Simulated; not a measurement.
# MoNH (singlet): PBE, r2SCAN, PBE0, B3LYP, r2SCAN0, wB97M-V, B2PLYP, RPA-PBE over vertical spin and charge gaps, def2-TZVPP, part 2 of 3

Gaussian basis; def2-TZVPP, all electrons in the functionals, frozen cores in the correlation of double hybrids and RPA. Earlier steps stand in the parts before.

### 13 B3LYP, charge 1, doublet

The input, in.yaml:

```yaml
crystal:
  periodic: [false, false, false]
  atoms:
    - {symbol: Mo, position_ang: [0.000000, 0.000000, 1.446270]}
    - {symbol: N, position_ang: [0.000000, 0.000000, -0.215519]}
    - {symbol: H, position_ang: [0.000000, 0.000000, -1.230751]}
basis:
  gaussian: {orbitals: def2-TZVPP}
total_charge: 1
magnetization: {spin_polarized: true, initial_magnetization: 1}
hamiltonian: {xc: {name: B3LYP}}
```

Command:

```bash
> dft run in.yaml --threads 2 --pin off --events-out ev --progress --plain --max-ram 24576MiB --backend cuda --devices 0, --max-vram 18GiB
```

What it wrote (excerpt; [...] marks lines left out):

```text
Functional definition: B3LYP
  name "B3LYP"
  cite "Stephens, Devlin, Chabalowski & Frisch, J. Phys. Chem. 98, 11623 (1994) doi:10.1021/j100096a001"
  cite "Becke, Phys. Rev. A 38, 3098 (1988) doi:10.1103/PhysRevA.38.3098"
  cite "Lee, Yang & Parr, Phys. Rev. B 37, 785 (1988) doi:10.1103/PhysRevB.37.785"
  cite "Vosko, Wilk & Nusair, Can. J. Phys. 58, 1200 (1980) doi:10.1139/p80-159"
[...]
576 factors; their error is unknown
[...]
mean field -3353.72561223 eV, -123.2471430125 hartree, gradient 2.0e-5 eV, S^2 1.674787; 7 other end points of the search recorded, 0 dependent functions left out
reference -3353.72580258 eV, -123.2471500078 hartree; 11, 10 occupied and 90, 91 virtual orbitals, 576 factors
Total energy: -3353.72580258 eV, -123.2471500078 hartree
```

It took 9 s on 1 × H100 (card shared with other runs) with 2 threads of AMD EPYC 7R13, shared host; peak host memory 0.79 GiB.

From the report: ⟨S²⟩ of the determinant 1.675 (pure doublet: 0.75). The determinant is far from a pure spin state, so its energy mixes those of several spin states (harmless only where they are near-degenerate, as at dissociation).

From charge 0, singlet: +662.4 kJ/mol.

### 14 r2SCAN0, charge 0, singlet

Edit in.yaml of step 13 so:

```diff
@@ -8,4 +8,3 @@
   gaussian: {orbitals: def2-TZVPP}
-total_charge: 1
-magnetization: {spin_polarized: true, initial_magnetization: 1}
-hamiltonian: {xc: {name: B3LYP}}
+magnetization: {spin_polarized: true, initial_magnetization: 0}
+hamiltonian: {xc: {name: r2SCAN0}}
```

Command:

```bash
> dft run in.yaml --threads 1 --pin off --events-out ev --progress --plain --max-ram 4096MiB --backend cpu
```

What it wrote (excerpt; [...] marks lines left out):

```text
Functional definition: r2SCAN0
  name "r2SCAN0"
  cite "Bursch, Neugebauer, Ehlert & Grimme, J. Chem. Phys. 156, 134105 (2022) doi:10.1063/5.0086040"
  cite "Furness, Kaplan, Ning, Perdew & Sun, J. Phys. Chem. Lett. 11, 8208 (2020) doi:10.1021/acs.jpclett.0c02405"
  cite "Furness, Kaplan, Ning, Perdew & Sun, J. Phys. Chem. Lett. 11, 9248 (2020) doi:10.1021/acs.jpclett.0c03077"
  parent r2scan
[...]
583 factors; their error is unknown
[...]
mean field -3358.22155154 eV, -123.4123657348 hartree, gradient 9.0e-6 eV, S^2 1.037429; 13 other end points of the search recorded, 0 dependent functions left out
reference -3358.22156996 eV, -123.4123664117 hartree; 11, 11 occupied and 90, 90 virtual orbitals, 583 factors
Total energy: -3358.22156996 eV, -123.4123664117 hartree
```

Wall time 83 s (1 thread of AMD EPYC 7R13, shared host); peak memory 0.3 GiB.

From the report: ⟨S²⟩ of the determinant 1.037 (pure singlet: 0.00). The determinant is far from a pure spin state, so its energy mixes those of several spin states (harmless only where they are near-degenerate, as at dissociation).

### 15 r2SCAN0, charge 0, triplet

Edit in.yaml of step 14 so:

```diff
@@ -8,3 +8,3 @@
   gaussian: {orbitals: def2-TZVPP}
-magnetization: {spin_polarized: true, initial_magnetization: 0}
+magnetization: {spin_polarized: true, initial_magnetization: 2}
 hamiltonian: {xc: {name: r2SCAN0}}
```

Command:

```bash
> dft run in.yaml --threads 2 --pin off --events-out ev --progress --plain --max-ram 24576MiB --backend cuda --devices 0, --max-vram 18GiB
```

What it wrote (excerpt; [...] marks lines left out):

```text
Functional definition: r2SCAN0
  name "r2SCAN0"
  cite "Bursch, Neugebauer, Ehlert & Grimme, J. Chem. Phys. 156, 134105 (2022) doi:10.1063/5.0086040"
  cite "Furness, Kaplan, Ning, Perdew & Sun, J. Phys. Chem. Lett. 11, 8208 (2020) doi:10.1021/acs.jpclett.0c02405"
  cite "Furness, Kaplan, Ning, Perdew & Sun, J. Phys. Chem. Lett. 11, 9248 (2020) doi:10.1021/acs.jpclett.0c03077"
  parent r2scan
[...]
583 factors; their error is unknown
[...]
mean field -3358.46874592 eV, -123.4214499608 hartree, gradient 2.1e-6 eV, S^2 2.361941; 4 other end points of the search recorded, 0 dependent functions left out
reference -3358.46876328 eV, -123.4214505986 hartree; 12, 10 occupied and 89, 91 virtual orbitals, 583 factors
Total energy: -3358.46876328 eV, -123.4214505986 hartree
```

It took 10 s on 1 × H100 (card shared with other runs) with 2 threads of AMD EPYC 7R13, shared host; peak host memory 0.83 GiB.

From the report: ⟨S²⟩ of the determinant 2.362 (pure triplet: 2.00).

From charge 0, singlet: -23.9 kJ/mol.

### 16 wB97M-V, charge 0, singlet

Edit in.yaml of step 15 so:

```diff
@@ -8,3 +8,4 @@
   gaussian: {orbitals: def2-TZVPP}
-magnetization: {spin_polarized: true, initial_magnetization: 2}
-hamiltonian: {xc: {name: r2SCAN0}}
+magnetization: {spin_polarized: true, initial_magnetization: 0}
+hamiltonian: {xc: {name: wB97M-V}}
+output: {forces: true, orbitals: {seedname: orbitals}}
```

Command:

```bash
> dft run in.yaml --threads 1 --pin off --events-out ev --progress --plain --max-ram 4096MiB --backend cpu
```

What it wrote:

```text
Functional definition: wB97M-V
  name "wB97M-V"
  cite "Mardirossian & Head-Gordon, J. Chem. Phys. 144, 214110 (2016) doi:10.1063/1.4952647"
  cite "Becke, J. Chem. Phys. 107, 8554 (1997) doi:10.1063/1.475007"
  cite "Vydrov & Van Voorhis, J. Chem. Phys. 133, 244103 (2010) doi:10.1063/1.3521275"
  # Of w^i u^j: cxij and so on, Table III.
  parameter omega = 0.3/bohr
  parameter cx = 0.15
  parameter cx01 = 1.007
  parameter cx10 = 0.259
  parameter css00 = 0.443
  parameter css04 = -1.437
  parameter css10 = -4.535
  parameter css20 = -3.390
  parameter css43 = 4.278
  parameter cos00 = 1.000
  parameter cos10 = 1.358
  parameter cos20 = 2.924
  parameter cos21 = -8.812
  parameter cos60 = -1.390
  parameter cos61 = 9.142
  parameter b = 6.0
  parameter c = 0.01
  gx(w, u) = 1 - cx + cx01*u + cx10*w
  gss(w, u) = css00 + css04*u^4 + css10*w + css20*w^2 + css43*w^4*u^3
  gos(w, u) = cos00 + cos10*w + (cos20 + cos21*u)*w^2 + (cos60 + cos61*u)*w^6
  exchange = spin_sum(e_x_unif_sr(omega)*gx(b97_w, b97_u_x)) + cx*exact_x_sr(omega) + exact_x_lr(omega)
  correlation = spin_sum(e_c_pw_mod_same_spin*gss(b97_w, b97_u_same))
      + integral(e_c_pw_mod_opposite_spin*gos(b97_w_opposite, b97_u_opposite)) + vv10(b, c)
540 factors; their error is unknown
123 factors; integrals over basis functions are off by at most 1.2e-4 eV
mean field evaluation 1: about -3350.2591 eV, gradient 4.0e1 eV
mean field evaluation 2: about -3328.7689 eV, gradient 8.4e1 eV
mean field evaluation 4: about -3355.9909 eV, gradient 3.0e0 eV
mean field evaluation 8: about -3356.0296 eV, gradient 4.2e-2 eV
mean field evaluation 16: about -3356.0669 eV, gradient 2.7e-4 eV
mean field evaluation 32: about -3356.5161 eV, gradient 1.7e-3 eV
mean field evaluation 64: about -3356.3892 eV, gradient 1.5e0 eV
mean field -3356.51604536 eV, -123.3496895388 hartree, gradient 7.2e-6 eV, S^2 1.001201; 6 other end points of the search recorded, 0 dependent functions left out
the calculation of the forces begins
reference -3356.51608630 eV, -123.3496910432 hartree; 11, 11 occupied and 90, 90 virtual orbitals, 540 factors
Total energy: -3356.51608630 eV, -123.3496910432 hartree
Atom 0 at     0.000000     0.000000     1.446270 Å, force     0.000000     0.000000     0.008136 eV/Å
Atom 1 at     0.000000     0.000000    -0.215519 Å, force    -0.000000    -0.000000    -0.118114 eV/Å
Atom 2 at     0.000000     0.000000    -1.230751 Å, force     0.000000     0.000000     0.109978 eV/Å
Dipole moment:     0.000000    -0.000000     0.122925 e Å
```

Run time: 49 s. Hardware: 1 thread of AMD EPYC 7R13, shared host; peak memory 0.38 GiB.

From the report: ⟨S²⟩ of the determinant 1.001 (pure singlet: 0.00). The determinant is far from a pure spin state, so its energy mixes those of several spin states (harmless only where they are near-degenerate, as at dissociation).

### 17 wB97M-V, charge 0, triplet

Edit in.yaml of step 16 so:

```diff
@@ -8,3 +8,3 @@
   gaussian: {orbitals: def2-TZVPP}
-magnetization: {spin_polarized: true, initial_magnetization: 0}
+magnetization: {spin_polarized: true, initial_magnetization: 2}
 hamiltonian: {xc: {name: wB97M-V}}
```

Command:

```bash
> dft run in.yaml --threads 2 --pin off --events-out ev --progress --plain --max-ram 24576MiB --backend cuda --devices 0, --max-vram 18GiB
```

What it wrote:

```text
Functional definition: wB97M-V
  name "wB97M-V"
  cite "Mardirossian & Head-Gordon, J. Chem. Phys. 144, 214110 (2016) doi:10.1063/1.4952647"
  cite "Becke, J. Chem. Phys. 107, 8554 (1997) doi:10.1063/1.475007"
  cite "Vydrov & Van Voorhis, J. Chem. Phys. 133, 244103 (2010) doi:10.1063/1.3521275"
  # Of w^i u^j: cxij and so on, Table III.
  parameter omega = 0.3/bohr
  parameter cx = 0.15
  parameter cx01 = 1.007
  parameter cx10 = 0.259
  parameter css00 = 0.443
  parameter css04 = -1.437
  parameter css10 = -4.535
  parameter css20 = -3.390
  parameter css43 = 4.278
  parameter cos00 = 1.000
  parameter cos10 = 1.358
  parameter cos20 = 2.924
  parameter cos21 = -8.812
  parameter cos60 = -1.390
  parameter cos61 = 9.142
  parameter b = 6.0
  parameter c = 0.01
  gx(w, u) = 1 - cx + cx01*u + cx10*w
  gss(w, u) = css00 + css04*u^4 + css10*w + css20*w^2 + css43*w^4*u^3
  gos(w, u) = cos00 + cos10*w + (cos20 + cos21*u)*w^2 + (cos60 + cos61*u)*w^6
  exchange = spin_sum(e_x_unif_sr(omega)*gx(b97_w, b97_u_x)) + cx*exact_x_sr(omega) + exact_x_lr(omega)
  correlation = spin_sum(e_c_pw_mod_same_spin*gss(b97_w, b97_u_same))
      + integral(e_c_pw_mod_opposite_spin*gos(b97_w_opposite, b97_u_opposite)) + vv10(b, c)
540 factors; their error is unknown
123 factors; integrals over basis functions are off by at most 1.2e-4 eV
mean field evaluation 1: about -3351.0891 eV, gradient 4.0e1 eV
mean field evaluation 2: about -3330.0421 eV, gradient 8.4e1 eV
mean field evaluation 4: about -3356.8499 eV, gradient 3.0e0 eV
mean field evaluation 8: about -3356.9399 eV, gradient 1.5e-1 eV
mean field evaluation 16: about -3356.9915 eV, gradient 6.2e-3 eV
mean field evaluation 32: about -3356.4969 eV, gradient 3.3e0 eV
mean field -3356.99151473 eV, -123.3671627157 hartree, gradient 2.7e-5 eV, S^2 2.118661; 3 other end points of the search recorded, 0 dependent functions left out
the calculation of the forces begins
reference -3356.99155445 eV, -123.3671641754 hartree; 12, 10 occupied and 89, 91 virtual orbitals, 540 factors
Total energy: -3356.99155445 eV, -123.3671641754 hartree
Atom 0 at     0.000000     0.000000     1.446270 Å, force     0.000000     0.000000     0.444935 eV/Å
Atom 1 at     0.000000     0.000000    -0.215519 Å, force    -0.000000    -0.000000    -0.558066 eV/Å
Atom 2 at     0.000000     0.000000    -1.230751 Å, force     0.000000     0.000000     0.113131 eV/Å
Dipole moment:     0.000000    -0.000000     0.031090 e Å
```

It took 14 s on 1 × H100 (card shared with other runs) with 2 threads of AMD EPYC 7R13, shared host; peak host memory 0.9 GiB.

From the report: ⟨S²⟩ of the determinant 2.119 (pure triplet: 2.00).

From charge 0, singlet: -45.9 kJ/mol.

### 18 wB97M-V, charge 1, doublet

Edit in.yaml of step 17 so:

```diff
@@ -8,3 +8,4 @@
   gaussian: {orbitals: def2-TZVPP}
-magnetization: {spin_polarized: true, initial_magnetization: 2}
+total_charge: 1
+magnetization: {spin_polarized: true, initial_magnetization: 1}
 hamiltonian: {xc: {name: wB97M-V}}
```

Same command.

What it wrote:

```text
Functional definition: wB97M-V
  name "wB97M-V"
  cite "Mardirossian & Head-Gordon, J. Chem. Phys. 144, 214110 (2016) doi:10.1063/1.4952647"
  cite "Becke, J. Chem. Phys. 107, 8554 (1997) doi:10.1063/1.475007"
  cite "Vydrov & Van Voorhis, J. Chem. Phys. 133, 244103 (2010) doi:10.1063/1.3521275"
  # Of w^i u^j: cxij and so on, Table III.
  parameter omega = 0.3/bohr
  parameter cx = 0.15
  parameter cx01 = 1.007
  parameter cx10 = 0.259
  parameter css00 = 0.443
  parameter css04 = -1.437
  parameter css10 = -4.535
  parameter css20 = -3.390
  parameter css43 = 4.278
  parameter cos00 = 1.000
  parameter cos10 = 1.358
  parameter cos20 = 2.924
  parameter cos21 = -8.812
  parameter cos60 = -1.390
  parameter cos61 = 9.142
  parameter b = 6.0
  parameter c = 0.01
  gx(w, u) = 1 - cx + cx01*u + cx10*w
  gss(w, u) = css00 + css04*u^4 + css10*w + css20*w^2 + css43*w^4*u^3
  gos(w, u) = cos00 + cos10*w + (cos20 + cos21*u)*w^2 + (cos60 + cos61*u)*w^6
  exchange = spin_sum(e_x_unif_sr(omega)*gx(b97_w, b97_u_x)) + cx*exact_x_sr(omega) + exact_x_lr(omega)
  correlation = spin_sum(e_c_pw_mod_same_spin*gss(b97_w, b97_u_same))
      + integral(e_c_pw_mod_opposite_spin*gos(b97_w_opposite, b97_u_opposite)) + vv10(b, c)
540 factors; their error is unknown
123 factors; integrals over basis functions are off by at most 1.2e-4 eV
mean field evaluation 1: about -3330.5456 eV, gradient 7.0e1 eV
mean field evaluation 2: about -3255.7872 eV, gradient 1.4e2 eV
mean field evaluation 4: about -3348.8123 eV, gradient 6.1e0 eV
mean field evaluation 8: about -3349.0737 eV, gradient 5.1e-1 eV
mean field evaluation 16: about -3349.1472 eV, gradient 2.1e-2 eV
mean field evaluation 32: about -3349.5962 eV, gradient 4.1e0 eV
mean field evaluation 64: about -3349.5286 eV, gradient 9.8e-1 eV
mean field -3349.88626349 eV, -123.1060495488 hartree, gradient 8.4e-6 eV, S^2 1.603029; 10 other end points of the search recorded, 0 dependent functions left out
the calculation of the forces begins
reference -3349.88630874 eV, -123.1060512116 hartree; 11, 10 occupied and 90, 91 virtual orbitals, 540 factors
Total energy: -3349.88630874 eV, -123.1060512116 hartree
Atom 0 at     0.000000     0.000000     1.446270 Å, force    -0.000000     0.000000    -0.429572 eV/Å
Atom 1 at     0.000000     0.000000    -0.215519 Å, force    -0.000000    -0.000000     0.654609 eV/Å
Atom 2 at     0.000000     0.000000    -1.230751 Å, force     0.000000     0.000000    -0.225037 eV/Å
Dipole moment:     0.000000    -0.000000     0.358277 e Å
```

Run time: 15 s. Hardware: 1 × H100 (card shared with other runs) with 2 threads of AMD EPYC 7R13, shared host; peak host memory 0.9 GiB.

From the report: ⟨S²⟩ of the determinant 1.603 (pure doublet: 0.75). The determinant is far from a pure spin state, so its energy mixes those of several spin states (harmless only where they are near-degenerate, as at dissociation).

From charge 0, singlet: +639.7 kJ/mol.

### 19 B2PLYP, charge 0, singlet

The input, in.yaml:

```yaml
crystal:
  periodic: [false, false, false]
  atoms:
    - {symbol: Mo, position_ang: [0.000000, 0.000000, 1.446270]}
    - {symbol: N, position_ang: [0.000000, 0.000000, -0.215519]}
    - {symbol: H, position_ang: [0.000000, 0.000000, -1.230751]}
basis:
  gaussian: {orbitals: def2-TZVPP}
magnetization: {spin_polarized: true, initial_magnetization: 0}
hamiltonian: {xc: {name: B2PLYP}}
correlation: {electrons: outside_noble_gas}
```

Command:

```bash
> dft run in.yaml --threads 1 --pin off --events-out ev --progress --plain --max-ram 4096MiB --backend cpu
```

What it wrote (excerpt; [...] marks lines left out):

```text
Functional definition: B2PLYP
  name "B2PLYP"
  cite "Grimme, J. Chem. Phys. 124, 034108 (2006) doi:10.1063/1.2148954"
  cite "Becke, Phys. Rev. A 38, 3098 (1988) doi:10.1103/PhysRevA.38.3098"
  cite "Lee, Yang & Parr, Phys. Rev. B 37, 785 (1988) doi:10.1103/PhysRevB.37.785"
[...]
657 factors; integrals over basis functions are off by at most 8.2e-4 eV
[...]
mean field -3350.12652959 eV, -123.1148791649 hartree, gradient 1.1e-7 eV, S^2 1.003264; 13 other end points of the search recorded, 0 dependent functions left out
5 core orbitals not correlated: weight in the atoms' cores, before any rotation towards them, 0.990 or more for the frozen orbitals, at most 0.004 for the correlated occupied ones
reference -3350.12664615 eV, -123.1148834487 hartree; 6, 6 occupied and 90, 90 virtual orbitals, 657 factors
second order -14.75519950 eV of doubles, -0.00000000 eV of singles
Total energy: -3354.11055002 eV, -123.2612892153 hartree
```

Wall time 36 s (1 thread of AMD EPYC 7R13, shared host); peak memory 0.27 GiB.

From the report: ⟨S²⟩ of the determinant 1.003 (pure singlet: 0.00). The determinant is far from a pure spin state, so its energy mixes those of several spin states (harmless only where they are near-degenerate, as at dissociation).

### 20 B2PLYP, charge 0, triplet

Edit in.yaml of step 19 so:

```diff
@@ -8,3 +8,3 @@
   gaussian: {orbitals: def2-TZVPP}
-magnetization: {spin_polarized: true, initial_magnetization: 0}
+magnetization: {spin_polarized: true, initial_magnetization: 2}
 hamiltonian: {xc: {name: B2PLYP}}
```

Command:

```bash
> dft run in.yaml --threads 2 --pin off --events-out ev --progress --plain --max-ram 24576MiB --backend cuda --devices 0, --max-vram 18GiB
```

What it wrote (excerpt; [...] marks lines left out):

```text
Functional definition: B2PLYP
  name "B2PLYP"
  cite "Grimme, J. Chem. Phys. 124, 034108 (2006) doi:10.1063/1.2148954"
  cite "Becke, Phys. Rev. A 38, 3098 (1988) doi:10.1103/PhysRevA.38.3098"
  cite "Lee, Yang & Parr, Phys. Rev. B 37, 785 (1988) doi:10.1103/PhysRevB.37.785"
[...]
657 factors; integrals over basis functions are off by at most 8.2e-4 eV
[...]
mean field -3350.51344328 eV, -123.1290979811 hartree, gradient 7.5e-6 eV, S^2 2.358560; 6 other end points of the search recorded, 0 dependent functions left out
5 core orbitals not correlated: weight in the atoms' cores, before any rotation towards them, 0.988 or more for the frozen orbitals, at most 0.006 for the correlated occupied ones
reference -3350.51355877 eV, -123.1291022251 hartree; 7, 5 occupied and 89, 91 virtual orbitals, 657 factors
second order -13.95225664 eV of doubles, -0.00000000 eV of singles
Total energy: -3354.28066806 eV, -123.2675409382 hartree
```

Wall time 8 s (1 × H100 (card shared with other runs) with 2 threads of AMD EPYC 7R13, shared host); peak host memory 0.8 GiB.

From the report: ⟨S²⟩ of the determinant 2.359 (pure triplet: 2.00).

From charge 0, singlet: -16.4 kJ/mol.

### 21 B2PLYP, charge 1, doublet

Edit in.yaml of step 20 so:

```diff
@@ -8,3 +8,4 @@
   gaussian: {orbitals: def2-TZVPP}
-magnetization: {spin_polarized: true, initial_magnetization: 2}
+total_charge: 1
+magnetization: {spin_polarized: true, initial_magnetization: 1}
 hamiltonian: {xc: {name: B2PLYP}}
```

Same command.

What it wrote (excerpt; [...] marks lines left out):

```text
Functional definition: B2PLYP
  name "B2PLYP"
  cite "Grimme, J. Chem. Phys. 124, 034108 (2006) doi:10.1063/1.2148954"
  cite "Becke, Phys. Rev. A 38, 3098 (1988) doi:10.1103/PhysRevA.38.3098"
  cite "Lee, Yang & Parr, Phys. Rev. B 37, 785 (1988) doi:10.1103/PhysRevB.37.785"
[...]
657 factors; integrals over basis functions are off by at most 8.2e-4 eV
[...]
mean field -3343.74379469 eV, -122.8803179840 hartree, gradient 2.5e-6 eV, S^2 1.710506; 7 other end points of the search recorded, 0 dependent functions left out
5 core orbitals not correlated: weight in the atoms' cores, before any rotation towards them, 0.990 or more for the frozen orbitals, at most 0.005 for the correlated occupied ones
reference -3343.74391244 eV, -122.8803223111 hartree; 6, 5 occupied and 90, 91 virtual orbitals, 657 factors
second order -13.60884808 eV of doubles, -0.00000000 eV of singles
Total energy: -3347.41830142 eV, -123.0153536156 hartree
```

Wall time 5.5 s (1 × H100 (card shared with other runs) with 2 threads of AMD EPYC 7R13, shared host); peak host memory 0.8 GiB.

From the report: ⟨S²⟩ of the determinant 1.711 (pure doublet: 0.75). The determinant is far from a pure spin state, so its energy mixes those of several spin states (harmless only where they are near-degenerate, as at dissociation).

From charge 0, singlet: +645.7 kJ/mol.

### 22 RPA-PBE, charge 0, singlet

The input, in.yaml:

```yaml
crystal:
  periodic: [false, false, false]
  atoms:
    - {symbol: Mo, position_ang: [0.000000, 0.000000, 1.446270]}
    - {symbol: N, position_ang: [0.000000, 0.000000, -0.215519]}
    - {symbol: H, position_ang: [0.000000, 0.000000, -1.230751]}
basis:
  gaussian: {orbitals: def2-TZVPP}
magnetization: {spin_polarized: true, initial_magnetization: 0}
hamiltonian: {xc: {name: PBE}}
correlation: {method: rpa, electrons: outside_noble_gas}
```

Command:

```bash
> dft run in.yaml --threads 1 --pin off --events-out ev --progress --plain --max-ram 4096MiB --backend cpu
```

What it wrote (excerpt; [...] marks lines left out):

```text
Functional definition: PBE
  name "PBE"
  cite "Perdew, Burke & Ernzerhof, Phys. Rev. Lett. 77, 3865 (1996) doi:10.1103/PhysRevLett.77.3865"
  parent pbe
[...]
657 factors; integrals over basis functions are off by at most 8.2e-4 eV
[...]
mean field -3358.96893234 eV, -123.4398314724 hartree, gradient 5.7e-6 eV, S^2 1.001284; 7 other end points of the search recorded, 0 dependent functions left out
5 core orbitals not correlated: weight in the atoms' cores, before any rotation towards them, 0.993 or more for the frozen orbitals, at most 0.003 for the correlated occupied ones
reference -3331.89519113 eV, -122.4448898342 hartree; 6, 6 occupied and 90, 90 virtual orbitals, 657 factors
Total energy: -3349.08016965 eV, -123.0764261464 hartree
```

It took 27 s on 1 thread of AMD EPYC 7R13, shared host.

From the report: ⟨S²⟩ of the determinant 1.001 (pure singlet: 0.00). The determinant is far from a pure spin state, so its energy mixes those of several spin states (harmless only where they are near-degenerate, as at dissociation).

(Continued in part 3 of 3.)
